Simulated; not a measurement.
# Cs2KYCl6: one candidate structure, part 2 of 2

Aim: relax Cs2KYCl6 from this start, structure listed in a database for this formula (Fm-3m, No. 225), and see where it ends.

DFT PBE, scalar-relativistic, plane waves, PAW. The steps go on from the part before.

### Step 3. The relaxation

input.yaml

```yaml
crystal:
  lattice:
    - [0.0, 5.677466, 5.677466]
    - [5.677466, 0.0, 5.677466]
    - [5.677466, 5.677466, 0.0]
  atoms:
    - { symbol: K, position: [0.5, 0.5, 0.5] }
    - { symbol: Cs, position: [0.75, 0.75, 0.75] }
    - { symbol: Cs, position: [0.25, 0.25, 0.25] }
    - { symbol: "Y", position: [0.0, 0.0, 0.0] }
    - { symbol: Cl, position: [0.767081, 0.232919, 0.232919] }
    - { symbol: Cl, position: [0.232919, 0.232919, 0.767081] }
    - { symbol: Cl, position: [0.232919, 0.767081, 0.767081] }
    - { symbol: Cl, position: [0.232919, 0.767081, 0.232919] }
    - { symbol: Cl, position: [0.767081, 0.232919, 0.767081] }
    - { symbol: Cl, position: [0.767081, 0.767081, 0.232919] }
basis:
  ecutwfc: 420
kpoints:
  mp_grid: { grid: [4, 4, 4] }
hamiltonian:
  xc: pbe
scf:
  occupations: { method: gaussian, width: 0.02 }
output:
  forces: true
  stress: true
  eigenvalues: true
relax:
  adjacent_minimum: "off"
  f_tol: 0.01
  max_steps: 80
  cell: { stress_tol: 0.05 }
```

Launch:

```bash
$ dft run input.yaml --threads 1 --pin off --max-ram 2560MiB --backend cpu --events-out ev --progress --plain --runs-dir out
```

Standard output:

```text
Warning: RAYON_NUM_THREADS=1 ignored (pool sized by the plan → 1); use --threads N
Engine: dft, aarch64-unknown-linux-gnu
Pseudopotentials: kind: paw
Pseudopotential: K, paw, valence charge 9, recommended cutoff 420 eV (normal), K.paw
Pseudopotential: Cs, paw, valence charge 9, recommended cutoff 420 eV (normal), Cs.paw
Pseudopotential: Y, paw, valence charge 11, recommended cutoff 420 eV (normal), Y.paw
Pseudopotential: Cl, paw, valence charge 7, recommended cutoff 420 eV (normal), Cl.paw
Functional definition: PBE
  parameter kappa = 0.804
  parameter beta = 0.06672455060314922
  exchange = pbe_x(kappa = kappa, mu = beta*pi^2/3)
  correlation = pbe_c(beta = beta)
Crystal: 10 atoms, lattice volume = 366.011 Å³
Basis set: ecut = 420 eV, 7239 PW (Γ), exchange–correlation on 108×108×108 points (8 copies of the dense FFT grid, shifted against one another)
Bands: 50, of which v1, the nominal top of the filled ones, is band 40 counted from 1 (39 counted from 0)
Symmetry: 48 space group operations
Space group: Fm-3m (ITA 225), of the structure as read, at distance tolerance 7.2e-5 Å
k-points: 8 of 64
Non-local potential: K, projectors of the file, l = 0: 3, l = 1: 2, l = 2: 2
Non-local potential: Cs, projectors of the file, l = 0: 3, l = 1: 2, l = 2: 2, l = 3: 2
Non-local potential: Y, projectors of the file, l = 0: 3, l = 1: 2, l = 2: 2, l = 3: 1
Non-local potential: Cl, projectors of the file, l = 0: 2, l = 1: 2, l = 2: 2
PAW form: soft (Blöchl's): semilocal exchange-correlation on the pseudo side does not see the compensation charge
PAW one-centre angular grid: K, 110 points (default); XC on 64 Gauss nodes
PAW one-centre angular grid: Cs, 194 points (default); XC on 64 Gauss nodes
PAW one-centre angular grid: Y, 590 points (default); XC on 64 Gauss nodes
PAW one-centre angular grid: Cl, 110 points (default); XC on 64 Gauss nodes
Initial density: superposition of atomic densities (neutral atoms: chi_scale 0, normalization atom), corrected by the library's trained network
Initial wavefunctions: pseudopotential atomic-orbital guess
Functional: x = pbe(κ = 0.804, μ = 0.2195149727645171), c = pbe(β = 0.06672455060314922)
SCF iter   1: F=—  HF=-23226.789852 eV  |F-HF|=—  |Δ(HF+E_count)|=         —  Δρ=3.21e-4  dr2=7.81e-4  ethr=1.77e-3  ⟨swp⟩=10.0  Hψ=1817  notcnv=0
preconditioner: auto → Resta (q_TF=auto, 2.118 Å⁻¹)  ε∞=2.9  [insulator: Δε(μ)=5.107 eV  Ē_g=11.364 eV  σ=0.020 eV  W_gap=1.00  n_scr=58 (ndim 8)  ℏωp=15.8 eV  f_vac=0.079  D(μ)=0.00/eV (n_scr^D=0)  ε∞_Penn≈2.9]
SCF iter   2: F=—  HF=-23226.793186 eV  |F-HF|=—  |Δ(HF+E_count)|=   3.33e-3  Δρ=1.68e-4  dr2=1.71e-4  ethr=9.76e-7  ⟨swp⟩=3.0  Hψ=1031  notcnv=0  defer=25
SCF iter   3: F=—  HF=-23226.793236 eV  |F-HF|=—  |Δ(HF+E_count)|=   5.01e-5  Δρ=6.95e-5  dr2=2.53e-5  ethr=2.13e-7  ⟨swp⟩=2.1  Hψ=613  notcnv=0  defer=25
SCF iter   4: F=—  HF=-23226.793150 eV  |F-HF|=—  |Δ(HF+E_count)|=   8.54e-5  Δρ=2.72e-5  dr2=2.72e-6  ethr=3.16e-8  ⟨swp⟩=2.0  Hψ=556  notcnv=0  defer=25
SCF iter   5: F=—  HF=-23226.793156 eV  |F-HF|=—  |Δ(HF+E_count)|=   5.49e-6  Δρ=5.54e-6  dr2=1.89e-7  ethr=3.40e-9  ⟨swp⟩=2.0  Hψ=644  notcnv=0  defer=25
SCF iter   6: F=-23226.793156 eV  HF=-23226.793156 eV  |F-HF|=3.58e-9  |Δ(HF+E_count)|=   2.02e-7  Δρ=1.22e-6  dr2=6.95e-9  ethr=1.25e-10  ⟨swp⟩=12.5  Hψ=1989  notcnv=0
SCF 1 converged in 6 iterations: F = -23226.793156 eV  dr2 = 6.95e-9
relax step   1: F+E_penalty+E_count = -23226.79315588 eV  Δ(F+E_penalty+E_count) = +0.000e0 eV  max|allowed force component| = 4.050e-2 eV/Å  Δτ_max = 0.0000 Å  P = -0.123 GPa  Ω = 366.011 Å³  (6 SCF iters, dr2 threshold 1.00e-7 eV, accepted)
Crystal: 10 atoms, lattice volume = 365.093 Å³
Basis set: ecut = 420 eV, 7119 PW (Γ), exchange–correlation on 108×108×108 points (8 copies of the dense FFT grid, shifted against one another)
Initial density: handed on by an earlier stage of this run
Initial wavefunctions: those handed on with the density
iter 1 solved again at ethr=3.75e-7 eV; its pass at ethr=3.10e-3 eV (dr2=3.00e-4 eV) is discarded
SCF iter   1: F=—  HF=-23226.794064 eV  |F-HF|=—  |Δ(HF+E_count)|=         —  Δρ=1.80e-4  dr2=2.94e-4  ethr=3.75e-7  ⟨swp⟩=3.0  Hψ=1897  notcnv=0
preconditioner: auto → Resta (q_TF=auto, 2.118 Å⁻¹)  ε∞=2.9  [insulator: Δε(μ)=5.111 eV  Ē_g=11.385 eV  σ=0.020 eV  W_gap=1.00  n_scr=58 (ndim 8)  ℏωp=15.8 eV  f_vac=0.079  D(μ)=0.00/eV (n_scr^D=0)  ε∞_Penn≈2.9]
SCF iter   2: F=—  HF=-23226.793976 eV  |F-HF|=—  |Δ(HF+E_count)|=   8.83e-5  Δρ=8.16e-5  dr2=3.78e-5  ethr=3.67e-7  ⟨swp⟩=2.0  Hψ=472  notcnv=0
SCF iter   3: F=—  HF=-23226.793885 eV  |F-HF|=—  |Δ(HF+E_count)|=   9.07e-5  Δρ=2.45e-5  dr2=3.14e-6  ethr=4.72e-8  ⟨swp⟩=2.0  Hψ=616  notcnv=0
SCF iter   4: F=—  HF=-23226.793885 eV  |F-HF|=—  |Δ(HF+E_count)|=   4.19e-7  Δρ=5.55e-6  dr2=2.05e-7  ethr=3.93e-9  ⟨swp⟩=2.5  Hψ=702  notcnv=0
SCF iter   5: F=-23226.793885 eV  HF=-23226.793885 eV  |F-HF|=9.69e-9  |Δ(HF+E_count)|=   7.80e-8  Δρ=1.31e-6  dr2=1.09e-8  ethr=1.28e-10  ⟨swp⟩=7.4  Hψ=1766  notcnv=0
SCF 2 converged in 5 iterations: F = -23226.793885 eV  dr2 = 1.09e-8
relax step   2: F+E_penalty+E_count = -23226.79388500 eV  Δ(F+E_penalty+E_count) = -7.291e-4 eV  max|allowed force component| = 1.532e-2 eV/Å  Δτ_max = 0.0045 Å  P = -0.008 GPa  Ω = 365.093 Å³  energy of the carried Pulay correction = +6.618e-6 eV  (5 SCF iters, dr2 threshold 1.03e-7 eV, accepted)
Crystal: 10 atoms, lattice volume = 364.823 Å³
iter 1 solved again at ethr=1.12e-8 eV; its pass at ethr=3.10e-3 eV (dr2=8.97e-6 eV) is discarded
SCF iter   1: F=—  HF=-23226.793982 eV  |F-HF|=—  |Δ(HF+E_count)|=         —  Δρ=4.68e-5  dr2=7.96e-6  ethr=1.12e-8  ⟨swp⟩=2.2  Hψ=1895  notcnv=0
preconditioner: auto → Resta (q_TF=auto, 2.119 Å⁻¹)  ε∞=2.9  [insulator: Δε(μ)=5.115 eV  Ē_g=11.390 eV  σ=0.020 eV  W_gap=1.00  n_scr=58 (ndim 8)  ℏωp=15.8 eV  f_vac=0.078  D(μ)=0.00/eV (n_scr^D=0)  ε∞_Penn≈2.9]
SCF iter   2: F=—  HF=-23226.793998 eV  |F-HF|=—  |Δ(HF+E_count)|=   1.59e-5  Δρ=2.26e-5  dr2=2.03e-6  ethr=9.95e-9  ⟨swp⟩=2.5  Hψ=718  notcnv=0
SCF iter   3: F=—  HF=-23226.793998 eV  |F-HF|=—  |Δ(HF+E_count)|=   5.55e-7  Δρ=4.08e-6  dr2=7.32e-8  ethr=2.54e-9  ⟨swp⟩=2.1  Hψ=594  notcnv=0
SCF iter   4: F=-23226.793998 eV  HF=-23226.793998 eV  |F-HF|=9.17e-10  |Δ(HF+E_count)|=   2.10e-9  Δρ=1.23e-6  dr2=8.61e-9  ethr=1.83e-11  ⟨swp⟩=6.6  Hψ=1636  notcnv=0
SCF 3 converged in 4 iterations: F = -23226.793998 eV  dr2 = 8.61e-9
relax step   3: F+E_penalty+E_count = -23226.79399761 eV  Δ(F+E_penalty+E_count) = -1.126e-4 eV  max|allowed force component| = 2.902e-3 eV/Å  Δτ_max = 0.0017 Å  P = -0.014 GPa  Ω = 364.823 Å³  energy of the carried Pulay correction = +8.571e-6 eV  (4 SCF iters, dr2 threshold 1.47e-8 eV, accepted)
Initial wavefunctions: pseudopotential atomic-orbital guess (no wavefunctions were taken with the density)
iter 1 solved again at ethr=3.43e-7 eV; its pass at ethr=3.10e-3 eV (dr2=2.74e-4 eV) is discarded
SCF iter   1: F=—  HF=-23226.794066 eV  |F-HF|=—  |Δ(HF+E_count)|=         —  Δρ=1.27e-6  dr2=7.58e-9  ethr=3.43e-7  ⟨swp⟩=3.9  Hψ=3001  notcnv=0
eigensolver tolerance schedule: the retry pair's looser diagonalisation over-reported the residual by 36183.88 of it (diagonalisation noise at an unbounded share of the residual, at the tolerance the schedule requests for it); recorded, not acted on — ethr = c·dr2/N_el stays at c = 1.0e-1
preconditioner: auto → Resta (q_TF=auto, 2.119 Å⁻¹)  ε∞=2.9  [insulator: Δε(μ)=5.116 eV  Ē_g=11.389 eV  σ=0.020 eV  W_gap=1.00  n_scr=58 (ndim 8)  ℏωp=15.8 eV  f_vac=0.078  D(μ)=0.00/eV (n_scr^D=0)  ε∞_Penn≈2.9]
SCF iter   2: F=—  HF=-23226.793992 eV  |F-HF|=—  |Δ(HF+E_count)|=   7.40e-5  Δρ=9.73e-7  dr2=3.86e-9  ethr=9.48e-12  ⟨swp⟩=4.1  Hψ=1068  notcnv=0
SCF iter   3: F=—  HF=-23226.793992 eV  |F-HF|=—  |Δ(HF+E_count)|=  8.73e-10  Δρ=3.28e-7  dr2=5.58e-10  ethr=4.83e-12  ⟨swp⟩=2.0  Hψ=608  notcnv=0
SCF iter   4: F=-23226.793992 eV  HF=-23226.793992 eV  |F-HF|=1.46e-11  |Δ(HF+E_count)|=  4.91e-10  Δρ=1.14e-7  dr2=8.82e-11  ethr=1.00e-12  ⟨swp⟩=6.1  Hψ=1858  notcnv=0
SCF 4 converged in 4 iterations: F = -23226.793992 eV  dr2 = 8.82e-11
relax step   4: F+E_penalty+E_count = -23226.79399246 eV  Δ(F+E_penalty+E_count) = +5.148e-6 eV  max|allowed force component| = 2.896e-3 eV/Å  Δτ_max = 0.0000 Å  P = -0.014 GPa  Ω = 364.823 Å³  stress off target by 1.42e-2 GPa  SCF on the basis re-selected at this cell (its energy is not comparable with the rows above)  (4 SCF iters)
basis re-selected at this cell: Δ(F+E_penalty+E_count) = +5.148e-6 eV, ΔP = -0.000 GPa vs the last step (what re-selecting the basis moved, of the pressure what is left beyond the Pulay correction that the steps carried, after the strain that the cell walked since its last selection, with what the two solves' SCF thresholds leave and, on support functions, any second-order correction that the steps lacked; it is no measure of the basis error at this ecutwfc). This SCF's stress stands 1.42e-2 GPa from its target on what of the cell is left free (relax.cell.stress_tol is 5.00e-2 GPa) and its largest allowed force component is 2.90e-3 eV/Å (relax.f_tol is 1.00e-2 eV/Å): within both
SCF converged after 4 iterations
Free energy (F): -23226.793992 eV
Harris-Foulkes:  -23226.793992 eV  (|F-HF|=1.46e-11)
Internal energy: -23226.793992 eV  (E = F + TS)
E sigma→0 (E₀):  -23226.793992 eV
Fermi energy:    3.689584 eV
--- Per-component energies (eV) ---
  E_band       = -562.426972
  E_kinetic    = 1810.972451
  E_local      = -3923.649876  (includes V_loc(G=0)·N_el)
  E_nonlocal   = 292.651980
  E_hartree    = 1357.488942
  E_xc         = -1303.048277
  E_vxc        = -1352.759259  (∫ρ·V_xc dr)
  E_paw        = -17696.313523  (= ΣΔE_a)
  E_vpaw       = -104.620757  (= ΣTr[D̂ρ^β])
  E_aug_tail   = 0.000535  (compensation charges beyond the density's cutoff)
  E_ewald      = -3764.896224
  E_smearing   = -0.000000  (= −TS)
  E_closure    = 0.000000  (closes the sum)
  Σ components = -23226.793992   (vs F -23226.793992, Δ=0.00e0)
--- Forces (eV/Å), atoms counted from 1 ---
  atom   1  K      0.00000000     0.00000000     0.00000000
  atom   2  Cs    -0.00000000    -0.00000000    -0.00000000
  atom   3  Cs     0.00000000     0.00000000     0.00000000
  atom   4  Y     -0.00000000    -0.00000000    -0.00000000
  atom   5  Cl     0.00289565     0.00000000     0.00000000
  atom   6  Cl     0.00000000     0.00000000     0.00289565
  atom   7  Cl    -0.00289565    -0.00000000    -0.00000000
  atom   8  Cl     0.00000000     0.00289565    -0.00000000
  atom   9  Cl    -0.00000000    -0.00289565    -0.00000000
  atom  10  Cl    -0.00000000    -0.00000000    -0.00289565
  max |Σ_I F_I| component: 4.34e-18 eV/Å
--- Stress (GPa, compression-positive) ---
       -0.014206      -0.000000      -0.000000
       -0.000000      -0.014206      -0.000000
       -0.000000      -0.000000      -0.014206
  P = ⅓ Tr σ = -0.0142 GPa (-0.142 kbar)
--- Band table (eV; the first three rows and the last of 8) ---
  k-point 0: bands = ["-39.2746", "-26.0842", "-19.3261", "-19.3261", "-19.3261", "-18.1817", "-18.1773", "-11.5345", "-11.2893", "-11.2893", "-11.2670", "-11.2670", "-11.2670", "-9.5418", "-9.5418", "-9.5418", "-5.0239", "-5.0239", "-5.0239", "-4.9717", "-4.9717", "-4.9717", "-1.0694", "-0.3347", "-0.3347", "-0.1557", "-0.1557", "-0.1557", "-0.0454", "-0.0454", "-0.0454", "0.6883", "0.6883", "0.6883", "0.9025", "0.9025", "0.9025", "1.1315", "1.1315", "1.1315", "6.2476", "6.3443", "6.3443", "6.3443", "7.5499", "7.5499", "7.9585", "7.9585", "7.9585", "8.3104"]
  k-point 1: bands = ["-39.2746", "-26.0842", "-19.3261", "-19.3261", "-19.3261", "-18.1810", "-18.1779", "-11.5460", "-11.3417", "-11.3417", "-11.2532", "-11.2120", "-11.2120", "-9.5521", "-9.5454", "-9.5454", "-5.0108", "-5.0108", "-4.9952", "-4.9738", "-4.9738", "-4.9598", "-0.9389", "-0.3244", "-0.3244", "-0.1839", "-0.1453", "-0.1112", "-0.1112", "-0.0017", "-0.0017", "0.5979", "0.5979", "0.6638", "0.7324", "0.8524", "0.8524", "1.0491", "1.0491", "1.0796", "6.4281", "6.4652", "6.4652", "6.7203", "7.8505", "7.8505", "8.0114", "8.1894", "8.1894", "8.5436"]
  k-point 2: bands = ["-39.2746", "-26.0842", "-19.3262", "-19.3261", "-19.3261", "-18.1794", "-18.1793", "-11.5566", "-11.3667", "-11.3667", "-11.2401", "-11.1844", "-11.1844", "-9.5626", "-9.5491", "-9.5491", "-4.9884", "-4.9884", "-4.9851", "-4.9851", "-4.9585", "-4.9553", "-0.7629", "-0.3150", "-0.3150", "-0.2885", "-0.1641", "-0.0465", "-0.0465", "0.0449", "0.0449", "0.3863", "0.4869", "0.4869", "0.7958", "0.8141", "0.8141", "0.9569", "0.9569", "1.0084", "6.5148", "6.5810", "6.5810", "7.6157", "7.6289", "8.4048", "8.4048", "8.4385", "8.4385", "8.7713"]
  k-point 7: bands = ["-39.2746", "-26.0842", "-19.3261", "-19.3261", "-19.3261", "-18.1793", "-18.1793", "-11.5205", "-11.3330", "-11.3293", "-11.2706", "-11.2706", "-11.1987", "-9.5535", "-9.5410", "-9.5410", "-4.9824", "-4.9776", "-4.9761", "-4.9761", "-4.9542", "-4.9518", "-0.7739", "-0.5868", "-0.3221", "-0.1877", "-0.1877", "-0.0263", "0.0368", "0.0655", "0.0655", "0.5574", "0.5574", "0.6190", "0.6734", "0.6734", "0.6986", "0.7809", "0.9905", "0.9905", "6.5757", "6.5757", "6.7594", "7.7727", "8.1865", "8.1865", "8.4889", "8.5881", "8.7301", "8.7301"]
--- Relaxed structure (3 steps of the walk, 3 accepted, 1 SCFs on fresh bases) ---
  F+E_penalty+E_count = -23226.79399246 eV   max|allowed force component| = 2.896e-3 eV/Å   (the final SCF, on the basis selected at the relaxed cell)
  cell:  # Å, volume = 364.8230 Å³
    - [2.229225264391821e-34, 5.671318758993246, 5.671318758993246]
    - [5.671318758993246, 1.7308839469167298e-34, 5.671318758993246]
    - [5.671318758993246, 5.671318758993246, 3.9334878828163715e-35]
  atoms:
    - { symbol: K, position: [0.5, 0.5, 0.5] }
    - { symbol: Cs, position: [0.7500000000000001, 0.7500000000000001, 0.7500000000000001] }
    - { symbol: Cs, position: [0.25, 0.25, 0.25] }
    - { symbol: Y, position: [4.9651123379027007e-20, 4.81482486096809e-35, -4.583180619602494e-20] }
    - { symbol: Cl, position: [0.7673313356276463, 0.23266866437235367, 0.23266866437235367] }
    - { symbol: Cl, position: [0.2326686643723537, 0.2326686643723537, 0.7673313356276463] }
    - { symbol: Cl, position: [0.23266866437235367, 0.7673313356276463, 0.7673313356276463] }
    - { symbol: Cl, position: [0.23266866437235367, 0.7673313356276463, 0.23266866437235367] }
    - { symbol: Cl, position: [0.7673313356276463, 0.23266866437235367, 0.7673313356276463] }
    - { symbol: Cl, position: [0.7673313356276463, 0.7673313356276463, 0.23266866437235367] }
```

It took 40 s on 1 thread of Arm Neoverse V2, shared host; peak memory 0.6 GiB.

Step by step:

```
step  energy from step 1 (eV/cell)  largest force component (eV/Å)  pressure (GPa)  volume (Å³)
   1                        0.0000                          0.0405           -0.12       366.01
   2                       -0.0007                          0.0153           -0.01       365.09
   3                       -0.0008                          0.0029           -0.01       364.82
   4                       -0.0008                          0.0029           -0.01       364.82
```

Step 1 is the start. Step 4 repeats the geometry before it on a plane-wave basis chosen anew for that cell, so its energy need not be comparable with the rows above.

Lengths and angles in the start's conventional setting:

|  | before | after | change |
| --- | --- | --- | --- |
| a (Å) | 11.355 | 11.343 | -0.1 % |
| b (Å) | 11.355 | 11.343 | -0.1 % |
| c (Å) | 11.355 | 11.343 | -0.1 % |
| volume (Å³/atom) | 36.60 | 36.48 | -0.3 % |
| shortest distance (Å) | 2.645 | 2.639 | -0.2 % |
| space group (0.01 Å) | Fm-3m | Fm-3m | same |

The run keeps the 48 symmetry operations of the start, so it could not have lowered the symmetry.

### Step 4. Results

This closing draws on all 2 parts. Changes of volume or cell count from the first structure of part 1.

Formation energies count from the elements, computed with the same settings in runs not shown here.

```
                          quantity                                                                         value
               cell (conventional)  a = 11.343 Å, b = 11.343 Å, c = 11.343 Å, α = 90.00°, β = 90.00°, γ = 90.00°
                       space group                                                               Fm-3m (No. 225)
                            volume                                                                 36.48 Å³/atom
                   gap on the mesh                                                                       5.12 eV
formation energy from the elements                                                                -2.215 eV/atom
```

In words: The space group stayed Fm-3m, and from the first guess the volume went from 36.60 to 36.48 Å³/atom. With -2.21 eV/atom it lies under the elements, which doesn't yet make it stable against other compounds of them.

The gaps are Kohn-Sham values of a semilocal functional, not quasiparticle or optical gaps. Such gaps usually fall short of the measured ones.
